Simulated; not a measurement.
# BaZn: stiffness from strained cells, part 4 of 4

How stiff is the crystal, and how unevenly? Runs: cell and atoms relaxed (PAW); reference run (PAW); cell relaxed at 10 GPa (PAW); at 10 GPa (PAW); strain amplitude 0.0002 (PAW).

DFT r²SCAN.

**6. At 10 GPa, PAW**

input.yaml reads:

```yaml
crystal:
  lattice:
    - [3.73865444088, 0.0, 0.0]
    - [0.0, 3.73865444088, 0.0]
    - [0.0, 0.0, 3.73865444088]
  atoms:
    - { symbol: Ba, position: [0.0, 0.0, 0.0] }
    - { symbol: Zn, position: [0.5, 0.5, 0.5] }
kpoints:
  mp_grid: { grid: [10, 10, 10] }
scf:
  occupations: { method: fermi_dirac, width: 0.1 }
hamiltonian:
  xc: r2scan
  pseudopotentials: { kind: paw }
elastic:
  mode: relaxed_ion
  stencil: two_point
  amplitude: 0.005
```

Launch:

```
> dft run input.yaml --threads 1 --pin off --max-ram 2560MiB --backend cpu --events-out ev --progress --plain --runs-dir out
```

Standard output:

```text
Engine: dft
Pseudopotentials: kind: paw
Pseudopotential: Ba, paw, valence charge 10, recommended cutoff 500 eV (meta_gga), Ba.paw
Pseudopotential: Zn, paw, valence charge 12, recommended cutoff 500 eV (meta_gga), Zn.paw
Functional definition: r2SCAN
  parameter k0 = 0.174
  parameter k1 = 0.065
  parameter a1 = 4.9479
  exchange = r2scan_x(k0 = k0, k1 = k1, a1 = a1)
  correlation = r2scan_c
Crystal: 2 atoms, lattice volume = 52.257 Å³
Basis set: ecut = 500 eV, 1357 PW (Γ), exchange–correlation on 120×120×120 points (64 copies of the dense FFT grid, shifted against one another)
Bands: 15, of which v1, the nominal top of the filled ones, is band 11 counted from 1 (10 counted from 0)
Symmetry: 48 space group operations
Space group: Pm-3m (ITA 221), of the structure as read, at distance tolerance 3.7e-5 Å
k-points: 56 of 1000
Non-local potential: Ba, projectors of the file, l = 0: 3, l = 1: 2, l = 2: 2, l = 3: 2
Non-local potential: Zn, projectors of the file, l = 0: 2, l = 1: 2, l = 2: 3, l = 3: 1
PAW form: soft (Blöchl's): semilocal exchange-correlation on the pseudo side does not see the compensation charge
PAW frozen core: Ba, regenerated for the run's functional (the file was generated under x = pbe(κ = 0.804, μ = 0.2195149727645171), c = pbe(β = 0.06672455060314922))
PAW frozen core: Zn, regenerated for the run's functional (the file was generated under x = pbe(κ = 0.804, μ = 0.2195149727645171), c = pbe(β = 0.06672455060314922))
PAW one-centre angular grid: Ba, 302 points (default); XC on 160 Gauss nodes
PAW one-centre angular grid: Zn, 590 points (default); XC on 261 of its mesh's 2673 points in the sphere
Initial density: superposition of atomic densities (neutral atoms: chi_scale 0, normalization atom), corrected by the library's trained network
Initial wavefunctions: pseudopotential atomic-orbital guess
Functional: x = r2scan, c = r2scan; τ floored in thin density (d = 2e-4 eV/Å³)
SCF iter   1: F=—  HF=-9289.989172 eV  |F-HF|=—  |Δ(HF+E_count)|=         —  Δρ=1.20e-2  dr2=5.71e-2  dr2_τ=4.00e-3  ethr=1.77e-3  ⟨swp⟩=7.2  Hψ=5802  notcnv=0
preconditioner: auto → none  [metal: Δε(μ)=0.082 eV  Ē_g=11.330 eV  σ=0.100 eV  W_gap=0.20  n_scr=6 (ndim 8)  ℏωp=23.0 eV  f_vac=0.000  D(μ)=1.35/eV (n_scr^D=6)  sad-step TF]
SCF iter   2: F=—  HF=-9290.083619 eV  |F-HF|=—  |Δ(HF+E_count)|=   9.44e-2  Δρ=3.29e-3  dr2=8.31e-3  dr2_τ=2.95e-4  ethr=2.60e-4  ⟨swp⟩=2.3  Hψ=2094  notcnv=0
SCF iter   3: F=—  HF=-9290.078668 eV  |F-HF|=—  |Δ(HF+E_count)|=   4.95e-3  Δρ=1.31e-3  dr2=1.02e-3  dr2_τ=9.74e-5  ethr=3.78e-5  ⟨swp⟩=2.1  Hψ=1610  notcnv=0
SCF iter   4: F=—  HF=-9290.079009 eV  |F-HF|=—  |Δ(HF+E_count)|=   3.41e-4  Δρ=4.57e-4  dr2=7.54e-5  dr2_τ=4.41e-6  ethr=4.62e-6  ⟨swp⟩=2.1  Hψ=1425  notcnv=0
SCF iter   5: F=—  HF=-9290.079114 eV  |F-HF|=—  |Δ(HF+E_count)|=   1.05e-4  Δρ=8.90e-5  dr2=3.12e-6  dr2_τ=1.38e-7  ethr=3.43e-7  ⟨swp⟩=2.1  Hψ=1408  notcnv=0
SCF iter   6: F=—  HF=-9290.079119 eV  |F-HF|=—  |Δ(HF+E_count)|=   5.10e-6  Δρ=1.23e-5  dr2=4.71e-8  dr2_τ=2.84e-9  ethr=1.42e-8  ⟨swp⟩=2.0  Hψ=1429  notcnv=0
SCF iter   7: F=—  HF=-9290.079118 eV  |F-HF|=—  |Δ(HF+E_count)|=   6.27e-7  Δρ=2.23e-6  dr2=2.89e-9  dr2_τ=5.68e-11  ethr=2.14e-10  ⟨swp⟩=2.0  Hψ=1243  notcnv=0
SCF iter   8: F=—  HF=-9290.079118 eV  |F-HF|=—  |Δ(HF+E_count)|=   1.30e-9  Δρ=1.21e-7  dr2=7.01e-12  dr2_τ=3.36e-13  ethr=1.32e-11  ⟨swp⟩=2.0  Hψ=1435  notcnv=0
SCF iter   9: F=-9290.079118 eV  HF=-9290.079118 eV  |F-HF|=0.00e0  |Δ(HF+E_count)|=  1.27e-11  Δρ=1.85e-8  dr2=8.30e-14  dr2_τ=4.15e-15  ethr=1.00e-12  ⟨swp⟩=3.9  Hψ=3973  notcnv=0
SCF 1 converged in 9 iterations: F = -9290.079118 eV  dr2 = 8.30e-14
Initial density: handed on by an earlier stage of this run
Initial wavefunctions: those handed on with the density
iter 1 solved again at ethr=1.00e-12 eV; its pass at ethr=3.10e-3 eV (dr2=8.67e-14 eV) is discarded
SCF iter   1: F=—  HF=-9290.079118 eV  |F-HF|=—  |Δ(HF+E_count)|=         —  Δρ=1.85e-8  dr2=8.31e-14  dr2_τ=4.30e-15  ethr=1.00e-12  ⟨swp⟩=2.2  Hψ=5957  notcnv=0
preconditioner: auto → none  [metal: Δε(μ)=0.064 eV  Ē_g=11.132 eV  σ=0.100 eV  W_gap=0.16  n_scr=6 (ndim 8)  ℏωp=23.0 eV  f_vac=0.000  D(μ)=1.37/eV (n_scr^D=6)]
SCF iter   2: F=-9290.079118 eV  HF=-9290.079118 eV  |F-HF|=5.46e-12  |Δ(HF+E_count)|=  3.64e-12  Δρ=9.16e-9  dr2=2.06e-14  dr2_τ=8.64e-16  ethr=1.00e-12  ⟨swp⟩=4.7  Hψ=3159  notcnv=0
SCF 2 converged in 2 iterations: F = -9290.079118 eV  dr2 = 2.06e-14
Crystal: 2 atoms, lattice volume = 51.996 Å³
Symmetry: 16 space group operations
k-points: 126 of 1000
iter 1 solved again at ethr=4.60e-7 eV; its pass at ethr=3.10e-3 eV (dr2=1.01e-4 eV) is discarded
SCF iter   1: F=—  HF=-9290.061937 eV  |F-HF|=—  |Δ(HF+E_count)|=         —  Δρ=4.82e-4  dr2=1.20e-4  dr2_τ=1.05e-4  ethr=4.60e-7  ⟨swp⟩=2.0  Hψ=14177  notcnv=0
preconditioner: auto → none  [metal: Δε(μ)=0.013 eV  Ē_g=11.137 eV  σ=0.100 eV  W_gap=0.03  n_scr=6 (ndim 8)  ℏωp=23.0 eV  f_vac=0.000  D(μ)=1.37/eV (n_scr^D=6)]
SCF iter   2: F=—  HF=-9290.062564 eV  |F-HF|=—  |Δ(HF+E_count)|=   6.27e-4  Δρ=2.29e-4  dr2=1.31e-5  dr2_τ=4.22e-7  ethr=4.60e-7  ⟨swp⟩=2.0  Hψ=3312  notcnv=0
SCF iter   3: F=—  HF=-9290.062557 eV  |F-HF|=—  |Δ(HF+E_count)|=   7.05e-6  Δρ=7.51e-5  dr2=3.06e-6  dr2_τ=6.00e-8  ethr=5.97e-8  ⟨swp⟩=2.0  Hψ=2747  notcnv=0
SCF iter   4: F=—  HF=-9290.062556 eV  |F-HF|=—  |Δ(HF+E_count)|=   1.13e-6  Δρ=2.43e-5  dr2=1.96e-7  dr2_τ=9.91e-9  ethr=1.39e-8  ⟨swp⟩=2.0  Hψ=2772  notcnv=0
SCF iter   5: F=—  HF=-9290.062557 eV  |F-HF|=—  |Δ(HF+E_count)|=   7.44e-7  Δρ=9.40e-6  dr2=1.99e-8  dr2_τ=8.62e-10  ethr=8.91e-10  ⟨swp⟩=2.1  Hψ=2993  notcnv=0
SCF iter   6: F=—  HF=-9290.062557 eV  |F-HF|=—  |Δ(HF+E_count)|=   4.52e-8  Δρ=2.19e-6  dr2=1.23e-9  dr2_τ=6.27e-11  ethr=9.06e-11  ⟨swp⟩=2.0  Hψ=3246  notcnv=0
SCF iter   7: F=—  HF=-9290.062557 eV  |F-HF|=—  |Δ(HF+E_count)|=   1.40e-9  Δρ=3.42e-7  dr2=6.02e-11  dr2_τ=1.91e-12  ethr=5.58e-12  ⟨swp⟩=2.0  Hψ=3165  notcnv=0
SCF iter   8: F=—  HF=-9290.062557 eV  |F-HF|=—  |Δ(HF+E_count)|=  3.64e-11  Δρ=5.80e-8  dr2=2.92e-12  dr2_τ=4.32e-14  ethr=2.74e-13 (applied; sched 1.00e-12)  ⟨swp⟩=2.0  Hψ=3200  notcnv=0
SCF iter   9: F=—  HF=-9290.062557 eV  |F-HF|=—  |Δ(HF+E_count)|=  1.82e-12  Δρ=2.89e-8  dr2=4.69e-13  dr2_τ=1.61e-14  ethr=1.33e-14 (applied; sched 1.00e-12)  ⟨swp⟩=2.3  Hψ=3060  notcnv=0
SCF iter  10: F=-9290.062557 eV  HF=-9290.062557 eV  |F-HF|=1.82e-12  |Δ(HF+E_count)|=    0.00e0  Δρ=1.45e-9  dr2=1.09e-15  dr2_τ=2.34e-17  ethr=1.00e-12  ⟨swp⟩=4.8  Hψ=6741  notcnv=0
SCF 3 converged in 10 iterations: F = -9290.062557 eV  dr2 = 1.09e-15
Crystal: 2 atoms, lattice volume = 52.518 Å³
iter 1 solved again at ethr=7.40e-10 eV; its pass at ethr=3.10e-3 eV (dr2=1.63e-7 eV) is discarded
SCF iter   1: F=—  HF=-9290.095014 eV  |F-HF|=—  |Δ(HF+E_count)|=         —  Δρ=1.01e-4  dr2=1.66e-7  dr2_τ=2.27e-8  ethr=7.40e-10  ⟨swp⟩=2.1  Hψ=13956  notcnv=0
preconditioner: auto → none  [metal: Δε(μ)=0.012 eV  Ē_g=11.121 eV  σ=0.100 eV  W_gap=0.03  n_scr=6 (ndim 8)  ℏωp=22.9 eV  f_vac=0.000  D(μ)=1.37/eV (n_scr^D=6)]
SCF iter   2: F=—  HF=-9290.095073 eV  |F-HF|=—  |Δ(HF+E_count)|=   5.92e-5  Δρ=5.06e-5  dr2=2.59e-8  dr2_τ=5.24e-7  ethr=7.40e-10  ⟨swp⟩=2.0  Hψ=3348  notcnv=0
SCF iter   3: F=—  HF=-9290.095092 eV  |F-HF|=—  |Δ(HF+E_count)|=   1.86e-5  Δρ=1.57e-5  dr2=6.35e-9  dr2_τ=4.82e-8  ethr=1.18e-10  ⟨swp⟩=2.0  Hψ=3354  notcnv=0
SCF iter   4: F=—  HF=-9290.095094 eV  |F-HF|=—  |Δ(HF+E_count)|=   1.71e-6  Δρ=5.22e-6  dr2=1.58e-9  dr2_τ=4.83e-9  ethr=2.89e-11  ⟨swp⟩=2.0  Hψ=3352  notcnv=0
SCF iter   5: F=—  HF=-9290.095094 eV  |F-HF|=—  |Δ(HF+E_count)|=   1.81e-7  Δρ=1.36e-6  dr2=1.53e-10  dr2_τ=3.06e-10  ethr=7.19e-12  ⟨swp⟩=2.0  Hψ=3340  notcnv=0
SCF iter   6: F=—  HF=-9290.095094 eV  |F-HF|=—  |Δ(HF+E_count)|=   1.29e-8  Δρ=1.65e-7  dr2=2.33e-12  dr2_τ=4.22e-12  ethr=6.94e-13 (applied; sched 1.00e-12)  ⟨swp⟩=2.0  Hψ=3354  notcnv=0
SCF iter   7: F=-9290.095094 eV  HF=-9290.095094 eV  |F-HF|=7.28e-12  |Δ(HF+E_count)|=  1.93e-10  Δρ=1.83e-8  dr2=6.28e-14  dr2_τ=3.12e-14  ethr=1.00e-12  ⟨swp⟩=3.4  Hψ=8535  notcnv=0
SCF 4 converged in 7 iterations: F = -9290.095094 eV  dr2 = 6.28e-14
Symmetry: 8 space group operations
k-points: 186 of 1000
iter 1 solved again at ethr=2.54e-8 eV; its pass at ethr=3.10e-3 eV (dr2=5.59e-6 eV) is discarded
SCF iter   1: F=—  HF=-9290.078721 eV  |F-HF|=—  |Δ(HF+E_count)|=         —  Δρ=1.39e-4  dr2=8.07e-6  dr2_τ=3.36e-5  ethr=2.54e-8  ⟨swp⟩=3.0  Hψ=22610  notcnv=0
preconditioner: auto → none  [metal: Δε(μ)=0.014 eV  Ē_g=11.132 eV  σ=0.100 eV  W_gap=0.03  n_scr=6 (ndim 8)  ℏωp=23.0 eV  f_vac=0.000  D(μ)=1.37/eV (n_scr^D=6)]
SCF iter   2: F=—  HF=-9290.078943 eV  |F-HF|=—  |Δ(HF+E_count)|=   2.21e-4  Δρ=7.61e-5  dr2=2.93e-6  dr2_τ=1.67e-7  ethr=2.54e-8  ⟨swp⟩=2.6  Hψ=5070  notcnv=0
SCF iter   3: F=—  HF=-9290.078947 eV  |F-HF|=—  |Δ(HF+E_count)|=   4.44e-6  Δρ=4.76e-5  dr2=1.13e-6  dr2_τ=4.65e-8  ethr=1.33e-8  ⟨swp⟩=1.0  Hψ=2790  notcnv=0
SCF iter   4: F=—  HF=-9290.078949 eV  |F-HF|=—  |Δ(HF+E_count)|=   2.04e-6  Δρ=3.83e-6  dr2=5.67e-9  dr2_τ=7.78e-11  ethr=5.15e-9  ⟨swp⟩=2.0  Hψ=4487  notcnv=0
SCF iter   5: F=—  HF=-9290.078949 eV  |F-HF|=—  |Δ(HF+E_count)|=   3.14e-9  Δρ=4.04e-6  dr2=5.84e-9  dr2_τ=2.79e-11  ethr=2.58e-11  ⟨swp⟩=2.0  Hψ=4853  notcnv=0
SCF iter   6: F=—  HF=-9290.078949 eV  |F-HF|=—  |Δ(HF+E_count)|=   2.30e-9  Δρ=8.11e-7  dr2=4.12e-10  dr2_τ=3.15e-12  ethr=2.58e-11  ⟨swp⟩=2.0  Hψ=4027  notcnv=0
SCF iter   7: F=—  HF=-9290.078949 eV  |F-HF|=—  |Δ(HF+E_count)|=  1.44e-10  Δρ=3.89e-7  dr2=1.07e-10  dr2_τ=5.81e-13  ethr=1.87e-12  ⟨swp⟩=2.2  Hψ=4523  notcnv=0
SCF iter   8: F=—  HF=-9290.078949 eV  |F-HF|=—  |Δ(HF+E_count)|=  3.27e-11  Δρ=2.18e-7  dr2=3.35e-11  dr2_τ=1.64e-13  ethr=4.88e-13 (applied; sched 1.00e-12)  ⟨swp⟩=1.0  Hψ=2819  notcnv=0
SCF iter   9: F=—  HF=-9290.078949 eV  |F-HF|=—  |Δ(HF+E_count)|=  2.00e-11  Δρ=7.80e-8  dr2=4.33e-12  dr2_τ=2.05e-14  ethr=1.52e-13 (applied; sched 1.00e-12)  ⟨swp⟩=2.7  Hψ=4844  notcnv=0
SCF iter  10: F=-9290.078949 eV  HF=-9290.078949 eV  |F-HF|=3.64e-12  |Δ(HF+E_count)|=    0.00e0  Δρ=1.71e-9  dr2=1.95e-15  dr2_τ=5.94e-17  ethr=1.00e-12  ⟨swp⟩=3.4  Hψ=12459  notcnv=0
SCF 5 converged in 10 iterations: F = -9290.078949 eV  dr2 = 1.95e-15
iter 1 solved again at ethr=1.42e-10 eV; its pass at ethr=3.10e-3 eV (dr2=3.12e-8 eV) is discarded
SCF iter   1: F=—  HF=-9290.078926 eV  |F-HF|=—  |Δ(HF+E_count)|=         —  Δρ=5.40e-5  dr2=3.11e-8  dr2_τ=1.83e-9  ethr=1.42e-10  ⟨swp⟩=2.1  Hψ=20685  notcnv=0
preconditioner: auto → none  [metal: Δε(μ)=0.016 eV  Ē_g=11.132 eV  σ=0.100 eV  W_gap=0.04  n_scr=6 (ndim 8)  ℏωp=23.0 eV  f_vac=0.000  D(μ)=1.37/eV (n_scr^D=6)]
SCF iter   2: F=—  HF=-9290.078943 eV  |F-HF|=—  |Δ(HF+E_count)|=   1.74e-5  Δρ=2.70e-5  dr2=7.00e-9  dr2_τ=1.38e-7  ethr=1.41e-10  ⟨swp⟩=2.0  Hψ=4869  notcnv=0
SCF iter   3: F=—  HF=-9290.078949 eV  |F-HF|=—  |Δ(HF+E_count)|=   6.06e-6  Δρ=3.57e-6  dr2=3.48e-10  dr2_τ=2.33e-9  ethr=3.18e-11  ⟨swp⟩=2.0  Hψ=4956  notcnv=0
SCF iter   4: F=—  HF=-9290.078949 eV  |F-HF|=—  |Δ(HF+E_count)|=   1.06e-7  Δρ=5.96e-7  dr2=1.11e-10  dr2_τ=3.40e-12  ethr=1.58e-12  ⟨swp⟩=2.0  Hψ=4959  notcnv=0
SCF iter   5: F=—  HF=-9290.078949 eV  |F-HF|=—  |Δ(HF+E_count)|=  1.71e-10  Δρ=2.94e-7  dr2=3.04e-11  dr2_τ=6.84e-13  ethr=5.05e-13 (applied; sched 1.00e-12)  ⟨swp⟩=2.0  Hψ=4539  notcnv=0
SCF iter   6: F=—  HF=-9290.078949 eV  |F-HF|=—  |Δ(HF+E_count)|=  3.09e-11  Δρ=1.04e-7  dr2=4.27e-12  dr2_τ=5.88e-14  ethr=1.38e-13 (applied; sched 1.00e-12)  ⟨swp⟩=2.0  Hψ=4537  notcnv=0
SCF iter   7: F=—  HF=-9290.078949 eV  |F-HF|=—  |Δ(HF+E_count)|=    0.00e0  Δρ=2.02e-8  dr2=1.68e-13  dr2_τ=2.72e-15  ethr=1.94e-14 (applied; sched 1.00e-12)  ⟨swp⟩=2.0  Hψ=4609  notcnv=0
SCF iter   8: F=-9290.078949 eV  HF=-9290.078949 eV  |F-HF|=0.00e0  |Δ(HF+E_count)|=  7.28e-12  Δρ=2.88e-9  dr2=5.53e-15  dr2_τ=6.78e-17  ethr=1.00e-12  ⟨swp⟩=4.0  Hψ=9628  notcnv=0
SCF 6 converged in 8 iterations: F = -9290.078949 eV  dr2 = 5.53e-15
SCF converged after 2 iterations
Free energy (F): -9290.079118 eV
Harris-Foulkes:  -9290.079118 eV  (|F-HF|=5.46e-12)
Internal energy: -9290.033307 eV  (E = F + TS)
E sigma→0 (E₀):  -9290.056213 eV
Entropy (-TS):   -0.045812 eV (-22.906 meV/atom)
Fermi energy:    10.752166 eV
--- Per-component energies (eV) ---
  E_band       = 12.266501
  E_kinetic    = 303.354412
  E_local      = -2027.736303  (includes V_loc(G=0)·N_el)
  E_nonlocal   = 668.343660
  E_hartree    = 848.808154
  E_xc         = -283.051439
  E_vxc        = -204.426824  (∫ρ·V_xc dr)
  E_paw        = -7095.777137  (= ΣΔE_a)
  E_vpaw       = -435.502742  (= ΣTr[D̂ρ^β])
  E_aug_tail   = -0.000051  (compensation charges beyond the density's cutoff)
  E_vtau       = 10.618039  (kinetic-family band-sum trace: ∫τ·v_τ [+ j·A + Jᵃ·Aᵃ] dr)
  E_ewald      = -1703.862401
  E_core_change = -0.112203  (= ΣΔE_core)
  E_smearing   = -0.045812  (= −TS)
  E_closure    = 0.000000  (closes the sum)
  Σ components = -9290.079118   (vs F -9290.079118, Δ=0.00e0)
--- Forces (eV/Å), atoms counted from 1 ---
  atom   1  Ba     0.00000000     0.00000000     0.00000000
  atom   2  Zn     0.00000000     0.00000000     0.00000000
  max |Σ_I F_I| component: 6.31e-30 eV/Å
--- Stress (GPa, compression-positive) ---
        9.975260       0.000000      -0.000000
        0.000000       9.975260      -0.000000
        0.000000      -0.000000       9.975260
  P = ⅓ Tr σ = 9.9753 GPa (99.753 kbar)
--- Band table (eV; the first three rows and the last of 56) ---
  k-point 0: bands = ["-18.1881", "-2.5650", "-2.5650", "-2.5650", "3.1537", "3.1537", "3.3147", "3.3147", "3.3147", "4.7136", "11.3108", "11.3108", "15.3535", "15.3535", "15.3535"]
  k-point 1: bands = ["-18.1757", "-2.7241", "-2.5534", "-2.5534", "3.1576", "3.1754", "3.3158", "3.3176", "3.3176", "4.9152", "11.3673", "11.3981", "14.8890", "14.8890", "15.0157"]
  k-point 2: bands = ["-18.1430", "-3.1082", "-2.5226", "-2.5226", "3.1679", "3.2296", "3.3185", "3.3256", "3.3256", "5.4493", "11.3178", "11.5280", "14.0610", "14.0610", "14.7477"]
  k-point 55: bands = ["-17.8150", "-3.4236", "-3.4236", "-3.4236", "3.3737", "3.3737", "3.3737", "3.4227", "3.4227", "8.7736", "8.7736", "8.7736", "9.0293", "18.2306", "18.2306"]
--- Elastic constants: 2 strain directions × 2 members + reference (group order 48) ---
  dense FFT box of the reference and of every strained cell: 30×30×30
  strains applied: 11, 23; error gains: componentwise 1.00 (the most a stress slope's error grows in a printed constant), spectral 1.73 (1 for all six strains in a standard setting)
  C = ∂σ_k/∂η_j (tension-positive GPa; Voigt order 11 22 33 23 13 12):
        71.632     50.070     50.070     -0.000     -0.000     -0.000
        50.070     71.632     50.070     -0.000     -0.000     -0.000
        50.070     50.070     71.632     -0.000     -0.000     -0.000
        -0.000     -0.000      0.000     36.442     -0.000      0.000
         0.000      0.000     -0.000      0.000     36.442      0.000
        -0.000     -0.000     -0.000      0.000      0.000     36.442
  reference stress σ⁰ (GPa):     -9.975     -9.975     -9.975     -0.000     -0.000     -0.000
  C* (energy form; C + prestress term) asymmetry max|C*_kj − C*_jk| = 1.421e-14 GPa — a small one proves nothing (zero by symmetry where the batch's group is 432, −43m or m−3m); a large one is finite-difference/SCF noise where every solve meets its electron count
  moduli (Voigt/Reuss/Hill, GPa): K = 57.26/57.26/57.26   G = 26.18/18.67/22.42   E = 59.50   ν = 0.327
  mechanically stable: yes (min eigenvalue of sym C = 21.56 GPa)
  strain η (Voigt 11):  stress-route row diagonal C_11 = 71.63 GPa, energy-path curvature d²(F+E_count+ΔE)/dδ²/Ω₀ = 71.64 GPa
         δ    σ_11 (GPa)             F (eV)   n_scf  n_hpsi   n_pw
    -5.000e-3     -10.3339       -9290.0625570      10   48323   1357   relax 0 steps, max|allowed force component| 1.48e-30 eV/Å
     5.000e-3      -9.6176       -9290.0950940       7   42139   1357   relax 0 steps, max|allowed force component| 3.35e-30 eV/Å
  strain η (Voigt 23):  stress-route row diagonal C_44 = 36.44 GPa, energy-path curvature d²(F+E_count+ΔE)/dδ²/Ω₀ = 41.44 GPa
         δ    σ_23 (GPa)             F (eV)   n_scf  n_hpsi   n_pw
    -5.000e-3      -0.1822       -9290.0789491      10   72772   1357   relax 0 steps, max|allowed force component| 3.16e-30 eV/Å
     5.000e-3       0.1822       -9290.0789491       8   63050   1357   relax 0 steps, max|allowed force component| 1.58e-30 eV/Å
```

Wall time 1.8 min (1 thread of Arm Neoverse V1, shared host); peak memory 0.59 GiB.

C in GPa (Voigt order xx, yy, zz, yz, xz, xy):

```
71.6 50.1 50.1  0.0  0.0  0.0
50.1 71.6 50.1  0.0  0.0  0.0
50.1 50.1 71.6  0.0  0.0  0.0
 0.0  0.0  0.0 36.4  0.0  0.0
 0.0  0.0  0.0  0.0 36.4  0.0
 0.0  0.0  0.0  0.0  0.0 36.4
```

**7. Strain amplitude 0.0002, PAW**

Edit input.yaml of step 6 so:

```diff
@@ -2,5 +2,5 @@
   lattice:
-    - [3.73865444088, 0.0, 0.0]
-    - [0.0, 3.73865444088, 0.0]
-    - [0.0, 0.0, 3.73865444088]
+    - [4.0805442709, 0.0, 0.0]
+    - [0.0, 4.0805442709, 0.0]
+    - [0.0, 0.0, 4.0805442709]
   atoms:
@@ -18,2 +18,2 @@
   stencil: two_point
-  amplitude: 0.005
+  amplitude: 0.0002
```

Launch:

```
> dft run input.yaml --threads 1 --pin off --max-ram 2560MiB --backend cpu --events-out ev --progress --plain --runs-dir out
```

Standard output, shortened:

```text
Warning: elastic: elastic.amplitude = 2e-4 is under 1e-3, the smallest value that the input manual advises. Under elastic.basis: reselect (the default) a strained cell's stress can jump where the strain carries plane waves across the cutoff. Elastic constants are stress differences [...]
[... 4 set-up lines as earlier in the session ...]
[...]
     2.000e-4      -0.0171       -9290.4738041       4   29573   1751   relax 0 steps, max|allowed force component| 9.47e-30 eV/Å
  strain η (Voigt 23):  stress-route row diagonal C_44 = 17.53 GPa, energy-path curvature d²(F+E_count+ΔE)/dδ²/Ω₀ = 17.51 GPa
         δ    σ_23 (GPa)             F (eV)   n_scf  n_hpsi   n_pw
    -2.000e-4      -0.0035       -9290.4738028      10   68307   1751   relax 0 steps, max|allowed force component| 6.11e-30 eV/Å
     2.000e-4       0.0035       -9290.4738028       2   37876   1751   relax 0 steps, max|allowed force component| 3.16e-30 eV/Å
```

Run time: 1.8 min. Hardware: 1 thread of Arm Neoverse V1, shared host; peak memory 0.63 GiB.

These settings are unsound, so nothing is quoted from this run.

**8. Side by side**

```
              run   C11   C12   C44     K     G     E  Poisson ratio
ions relaxed, PAW  41.9  12.9  17.5  22.6  16.2  39.3          0.210
   at 10 GPa, PAW  71.6  50.1  36.4  57.3  22.4  59.5          0.327
```

Constants and moduli in GPa; K, G and E are Hill averages.

**9. What came out**

This closing draws on all 4 parts.

| quantity | value |
| --- | --- |
| C11 (PAW) | 42 GPa |
| C12 (PAW) | 13 GPa |
| C44 (PAW) | 18 GPa |
| bulk, shear and Young's modulus | 23, 16, 39 GPa |
| Debye temperature from sound speeds | 184 K |
| universal anisotropy index | 0.04 |

**Reading.** All eigenvalues are positive, so the crystal is mechanically stable; by PAW K = 23 and G = 16 GPa, K/G = 1.39, on the brittle side of Pugh's rough line at 1.75, which was drawn for metals. Young's modulus runs from 36 to 42 GPa with direction. At 10 GPa K rises to 57 GPa. Cautions: frozen-core PAW files fitted under PBE, their cores solved anew for the functional of the run; responses of metals move with mesh and smearing.
